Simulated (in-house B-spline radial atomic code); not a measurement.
**Bi⁴²⁺: excited configurations**

How much energy does it take to promote electrons of Bi⁴²⁺ to other shells? Each configuration is solved by itself and compared with the reference.

Method: Dirac-Hartree-Fock, average of configuration, Fermi nucleus, basis-set limit. Code: in-house B-spline radial atomic code version 1.

**1. The system**

```
element       : bismuth (Z = 83)
charge        : +42
electrons     : 41
configuration : [Kr] 4d5
Hamiltonian   : Dirac-Coulomb
nucleus       : Fermi, rms radius 5.521 fm
```

Outer shells as boxes (Hund's rule):

[Kr] 4d5
```
[Kr] core
4d [↑ ][↑ ][↑ ][↑ ][↑ ]
```

The boxes draw the filling by Hund's rule, which heavy ions in jj coupling don't follow; these runs average over all states of the configuration.

Input settings:

```ini
Z = 83
electrons = 41.0
configuration = [Kr] 4d5
hamiltonian = dirac
method = hf
spin_polarised = False
nucleus = fermi
rms_radius = 5.5211
mass_number = 209
atomic_mass = 208.980398599
speed_of_light = 137.035999084
```

This reference run was done before. Its total energy is -20440.095149 hartree, and its levels are (the highest eight at most):

```
orbital  occupation  energy (eV)  <r> (bohr)
  3p3/2           4     -5111.50      0.1753
  3d3/2           4     -4630.41      0.1523
  3d5/2           6     -4517.06      0.1570
  4s1/2           2     -2638.76      0.3475
  4p1/2           2     -2500.42      0.3442
  4p3/2           4     -2334.07      0.3679
  4d3/2           2     -2128.13      0.3568
  4d5/2           3     -2093.90      0.3636
```

**2. [Ar] 3d9 4s2 4p6 4d5 7d1**

Settings: those of step 1 with these lines changed.

```diff
@@ -2,3 +2,3 @@
 electrons = 41.0
-configuration = [Kr] 4d5
+configuration = [Ar] 3d9 4s2 4p6 4d5 7d1
 hamiltonian = dirac
```

Main fields of the result record, rounded:

```text
{
  "status": "converged",
  "iterations": 8,
  "energy [hartree]": {"total": -20294.492991, "kinetic": 23909.3538863, "nuclear": -48331.1382486, "coulomb": 4427.21998475, "exact_exchange": -299.928613487},
  "breit [hartree]": {"gaunt": 28.19879, "retardation": -2.952977, "frequency_dependence": -0.6045609},
  "qed [hartree]": {"self_energy": 22.06247, "uehling": -4.75558, "wichmann_kroll": 0.2225213},
  "recoil [hartree]": 0.03313062,
  "total_with_corrections [hartree]": -20252.2892,
  "orbitals [hartree, bohr; first row names the columns]": [
    ["name", "occ", "eps", "<r>"],
    ["1s1/2", 2.0, -3425.8192, 0.015794],
    ["2s1/2", 2.0, -683.73793, 0.065699],
    ["2p1/2", 2.0, -658.89374, 0.053912],
    ["2p3/2", 4.0, -573.44846, 0.062882],
    ["3s1/2", 2.0, -222.43729, 0.16848],
    ["3p1/2", 2.0, -211.46937, 0.15911],
    ["3p3/2", 4.0, -191.47578, 0.17444],
    ["3d3/2", 3.6, -174.31043, 0.15126],
    ["3d5/2", 5.4, -170.08862, 0.15589],
    ["4s1/2", 2.0, -99.101077, 0.3445],
    ["4p1/2", 2.0, -94.045852, 0.3409],
    ["4p3/2", 4.0, -87.788165, 0.36416],
    ["4d3/2", 2.0, -80.302661, 0.35235],
    ["4d5/2", 3.0, -79.005648, 0.35906],
    ["7d3/2", 0.4, -21.827699, 1.4135],
    ["7d5/2", 0.6, -21.65624, 1.4252]
  ],
  "sum_r [bohr^k]": {"-1": 582.3676, "1": 9.291493, "2": 4.671892},
  "energy_minus_base [hartree]": 145.602158,
  "energy_minus_base_with_corrections [hartree]": 145.435872
}
```

Wall time 1 s (1 thread, shared host).

energy_minus_base is the energy less that of the reference run.

**3. Configuration [Ar] 3d10 4s2 4p5 4d5 4f1**

Settings: those of step 2 with these lines changed.

```diff
@@ -2,3 +2,3 @@
 electrons = 41.0
-configuration = [Ar] 3d9 4s2 4p6 4d5 7d1
+configuration = [Ar] 3d10 4s2 4p5 4d5 4f1
 hamiltonian = dirac
```

From the record:

```text
{
  "status": "converged",
  "iterations": 8,
  "energy [hartree]": {"total": -20420.2481888, "kinetic": 24024.3131833, "nuclear": -48719.7679227, "coulomb": 4581.48983157, "exact_exchange": -306.283280998},
  "breit [hartree]": {"gaunt": 28.28373, "retardation": -2.960883, "frequency_dependence": -0.5989758},
  "qed [hartree]": {"self_energy": 22.03605, "uehling": -4.752007, "wichmann_kroll": 0.2223415},
  "recoil [hartree]": 0.03309471,
  "total_with_corrections [hartree]": -20377.9848301,
  "orbitals [hartree, bohr; first row names the columns]": [
    ["name", "occ", "eps", "<r>"],
    ["1s1/2", 2.0, -3420.9462, 0.015794],
    ["2s1/2", 2.0, -678.65532, 0.065717],
    ["2p1/2", 2.0, -653.8106, 0.053931],
    ["2p3/2", 4.0, -568.37677, 0.062917],
    ["3s1/2", 2.0, -218.51731, 0.16911],
    ["3p1/2", 2.0, -207.4796, 0.15994],
    ["3p3/2", 4.0, -187.67402, 0.17549],
    ["3d3/2", 4.0, -170.05207, 0.15232],
    ["3d5/2", 6.0, -165.88056, 0.15703],
    ["4s1/2", 2.0, -96.681475, 0.34772],
    ["4p1/2", 1.6667, -91.774495, 0.3443],
    ["4p3/2", 3.3333, -85.68447, 0.3679],
    ["4d3/2", 2.0, -78.074959, 0.35712],
    ["4d5/2", 3.0, -76.822297, 0.36389],
    ["4f5/2", 0.42857, -68.172494, 0.3332],
    ["4f7/2", 0.57143, -67.829699, 0.33601]
  ],
  "sum_r [bohr^k]": {"-1": 587.0498, "1": 8.070392, "2": 2.465863},
  "energy_minus_base [hartree]": 19.8469599,
  "energy_minus_base_with_corrections [hartree]": 19.7402415
}
```

Wall time 1.1 s (1 thread, shared host).

Radial density 4πr²n(r) and radial functions P(r) = rR(r):

```
r (bohr)      4πr²n    4p3/2    4d5/2   4f7/2
 0.00125      18.48   0.0072   0.0000  0.0000
 0.00180      30.18   0.0141   0.0001  0.0000
 0.00259      47.27   0.0274   0.0004  0.0000
 0.00373      69.94   0.0523   0.0010  0.0000
 0.00537      95.30   0.0976   0.0029  0.0000
 0.00774      116.1   0.1768   0.0080  0.0001
  0.0112      122.4   0.3075   0.0216  0.0004
  0.0161      113.3   0.4934   0.0551  0.0014
  0.0232      109.2   0.7118   0.1333  0.0053
  0.0334      132.9   0.8542   0.2967  0.0186
  0.0481      155.8   0.7079   0.5863  0.0604
  0.0693      132.9   0.0698   0.9697  0.1766
  0.0999      124.9  -0.8638   1.2001  0.4501
   0.144      139.4  -1.1625   0.7905  0.9516
   0.207      78.89   0.0119  -0.4671  1.5686
   0.299      54.81   1.6821  -1.7375  1.8635
   0.430      36.01   1.7428  -1.6685  1.3984
   0.620      4.516   0.6286  -0.6521  0.5457
   0.894    0.06102   0.0675  -0.0843  0.0822
    1.29  4.152e-05   0.0014  -0.0023  0.0031
```

On the record's full grid the radial density has clear maxima near r = 0.011, 0.048, 0.14 bohr.

X-ray form factor of the spherical density:

```
sinθ/λ (1/Å)  f (electrons)
           0         41.000
         0.1         40.819
         0.2         40.284
         0.3         39.418
         0.4         38.260
         0.6         35.263
         0.8         31.740
           1         28.133
         1.4         21.887
         1.8         17.575
         2.5         13.038
           4          7.108
           6          4.518
```

**4. Run with [Ar] 3d9 4s2 4p6 4d5 7g1**

Settings: those of step 3 with these lines changed.

```diff
@@ -2,3 +2,3 @@
 electrons = 41.0
-configuration = [Ar] 3d10 4s2 4p5 4d5 4f1
+configuration = [Ar] 3d9 4s2 4p6 4d5 7g1
 hamiltonian = dirac
```

From the record:

```text
{
  "status": "converged",
  "iterations": 8,
  "energy [hartree]": {"total": -20292.2156097, "kinetic": 23906.8606096, "nuclear": -48325.8837572, "coulomb": 4426.68599702, "exact_exchange": -299.878459206},
  "breit [hartree]": {"gaunt": 28.18976, "retardation": -2.951187, "frequency_dependence": -0.6045649},
  "qed [hartree]": {"self_energy": 22.0626, "uehling": -4.755643, "wichmann_kroll": 0.2225242},
  "recoil [hartree]": 0.03314985,
  "total_with_corrections [hartree]": -20250.0189773,
  "orbitals [hartree, bohr; first row names the columns]": [
    ["name", "occ", "eps", "<r>"],
    ["1s1/2", 2.0, -3425.8843, 0.015794],
    ["2s1/2", 2.0, -683.7889, 0.065697],
    ["2p1/2", 2.0, -658.94891, 0.05391],
    ["2p3/2", 4.0, -573.49999, 0.062881],
    ["3s1/2", 2.0, -222.44344, 0.16847],
    ["3p1/2", 2.0, -211.47913, 0.15909],
    ["3p3/2", 4.0, -191.48027, 0.17442],
    ["3d3/2", 3.6, -174.32319, 0.15124],
    ["3d5/2", 5.4, -170.09962, 0.15587],
    ["4s1/2", 2.0, -99.083615, 0.3445],
    ["4p1/2", 2.0, -94.028969, 0.3409],
    ["4p3/2", 4.0, -87.771411, 0.36416],
    ["4d3/2", 2.0, -80.285882, 0.35236],
    ["4d5/2", 3.0, -78.988782, 0.35908],
    ["7g7/2", 0.44444, -19.458907, 1.4185],
    ["7g9/2", 0.55556, -19.438089, 1.4205]
  ],
  "sum_r [bohr^k]": {"-1": 582.3043, "1": 9.290299, "2": 4.695},
  "energy_minus_base [hartree]": 147.879539,
  "energy_minus_base_with_corrections [hartree]": 147.706094
}
```

Run time: 1.3 s. Hardware: 1 thread, shared host.

**5. Configuration [Ar] 3d9 4s2 4p6 4d5 5d1**

Settings: those of step 4 with these lines changed.

```diff
@@ -2,3 +2,3 @@
 electrons = 41.0
-configuration = [Ar] 3d9 4s2 4p6 4d5 7g1
+configuration = [Ar] 3d9 4s2 4p6 4d5 5d1
 hamiltonian = dirac
```

From the record:

```text
{
  "status": "converged",
  "iterations": 8,
  "energy [hartree]": {"total": -20318.3799749, "kinetic": 23933.4377717, "nuclear": -48414.6191938, "coulomb": 4463.08763223, "exact_exchange": -300.286185038},
  "breit [hartree]": {"gaunt": 28.21617, "retardation": -2.956367, "frequency_dependence": -0.6044591},
  "qed [hartree]": {"self_energy": 22.0615, "uehling": -4.755351, "wichmann_kroll": 0.2225106},
  "recoil [hartree]": 0.03314177,
  "total_with_corrections [hartree]": -20276.1628377,
  "orbitals [hartree, bohr; first row names the columns]": [
    ["name", "occ", "eps", "<r>"],
    ["1s1/2", 2.0, -3424.806, 0.015794],
    ["2s1/2", 2.0, -682.74344, 0.065701],
    ["2p1/2", 2.0, -657.89292, 0.053914],
    ["2p3/2", 4.0, -572.45339, 0.062886],
    ["3s1/2", 2.0, -221.5303, 0.16852],
    ["3p1/2", 2.0, -210.55519, 0.15915],
    ["3p3/2", 4.0, -190.57407, 0.1745],
    ["3d3/2", 3.6, -173.39172, 0.15131],
    ["3d5/2", 5.4, -169.17367, 0.15595],
    ["4s1/2", 2.0, -98.320511, 0.34481],
    ["4p1/2", 2.0, -93.264583, 0.34124],
    ["4p3/2", 4.0, -87.021371, 0.36461],
    ["4d3/2", 2.0, -79.534319, 0.35269],
    ["4d5/2", 3.0, -78.241612, 0.35943],
    ["5d3/2", 0.4, -45.934833, 0.64217],
    ["5d5/2", 0.6, -45.4031, 0.65043]
  ],
  "sum_r [bohr^k]": {"-1": 583.3734, "1": 8.523882, "2": 2.884798},
  "energy_minus_base [hartree]": 121.715174,
  "energy_minus_base_with_corrections [hartree]": 121.562234
}
```

Wall time 1 s (1 thread, shared host).

**6. [Ar] 3d9 4s2 4p6 4d5 7s1**

Settings: those of step 5 with these lines changed.

```diff
@@ -2,3 +2,3 @@
 electrons = 41.0
-configuration = [Ar] 3d9 4s2 4p6 4d5 5d1
+configuration = [Ar] 3d9 4s2 4p6 4d5 7s1
 hamiltonian = dirac
```

From the record:

```text
{
  "status": "converged",
  "iterations": 8,
  "energy [hartree]": {"total": -20297.1936177, "kinetic": 23914.5063753, "nuclear": -48340.4815228, "coulomb": 4428.7523161, "exact_exchange": -299.970786284},
  "breit [hartree]": {"gaunt": 28.20378, "retardation": -2.953087, "frequency_dependence": -0.6043726},
  "qed [hartree]": {"self_energy": 22.07447, "uehling": -4.758143, "wichmann_kroll": 0.2226362},
  "recoil [hartree]": 0.03315227,
  "total_with_corrections [hartree]": -20254.9751859,
  "orbitals [hartree, bohr; first row names the columns]": [
    ["name", "occ", "eps", "<r>"],
    ["1s1/2", 2.0, -3425.7633, 0.015795],
    ["2s1/2", 2.0, -683.71079, 0.065698],
    ["2p1/2", 2.0, -658.85849, 0.053912],
    ["2p3/2", 4.0, -573.41523, 0.062882],
    ["3s1/2", 2.0, -222.40724, 0.16847],
    ["3p1/2", 2.0, -211.4341, 0.1591],
    ["3p3/2", 4.0, -191.43948, 0.17444],
    ["3d3/2", 3.6, -174.27425, 0.15126],
    ["3d5/2", 5.4, -170.05216, 0.15589],
    ["4s1/2", 2.0, -99.068151, 0.34445],
    ["4p1/2", 2.0, -94.00627, 0.34089],
    ["4p3/2", 4.0, -87.748321, 0.36415],
    ["4d3/2", 2.0, -80.260023, 0.35236],
    ["4d5/2", 3.0, -78.962986, 0.35908],
    ["7s1/2", 1.0, -24.425397, 1.3248]
  ],
  "sum_r [bohr^k]": {"-1": 582.4802, "1": 9.195686, "2": 4.363036},
  "energy_minus_base [hartree]": 142.901531,
  "energy_minus_base_with_corrections [hartree]": 142.749886
}
```

It took 0.95 s on 1 thread, shared host.

**7. Energies above the reference**

| net move | configuration | energy above the reference (eV) | with Breit, QED, recoil (eV) | largest <r> (bohr) |
| --- | --- | --- | --- | --- |
| 4p → 4f | [Ar] 3d10 4s2 4p5 4d5 4f1 | 540.06 | 537.16 | 0.368 |
| 3d → 5d | [Ar] 3d9 4s2 4p6 4d5 5d1 | 3312.04 | 3307.88 | 0.650 |
| 3d → 7s | [Ar] 3d9 4s2 4p6 4d5 7s1 | 3888.55 | 3884.42 | 1.32 |
| 3d → 7d | [Ar] 3d9 4s2 4p6 4d5 7d1 | 3962.04 | 3957.51 | 1.43 |
| 3d → 7g | [Ar] 3d9 4s2 4p6 4d5 7g1 | 4024.01 | 4019.29 | 1.42 |

Quantum defects of the promoted electron, δ = n − ζ/√(−2ε) with ζ = 43 and ε its orbital energy in hartree:

| promotion | δ |
| --- | --- |
| 3d → 5d | 0.498 |
| 3d → 7s | 0.848 |
| 3d → 7d | 0.477 |
| 3d → 7g | 0.105 |

**Reading.** At the bottom stands 4p → 4f (540.06 eV), at the top 3d → 7g (4024.01 eV). 4 of them lie more than 2 % above the ionisation threshold that Koopmans' theorem gives (2093.90 eV), where such states can decay by emitting an electron. Two partly filled shells share a symmetry and can mix in the average, which may lower the energy, for: 3d → 5d; 3d → 7s; 3d → 7d; 3d → 7g. These are averages over configurations, without correlation, not spectroscopic levels.
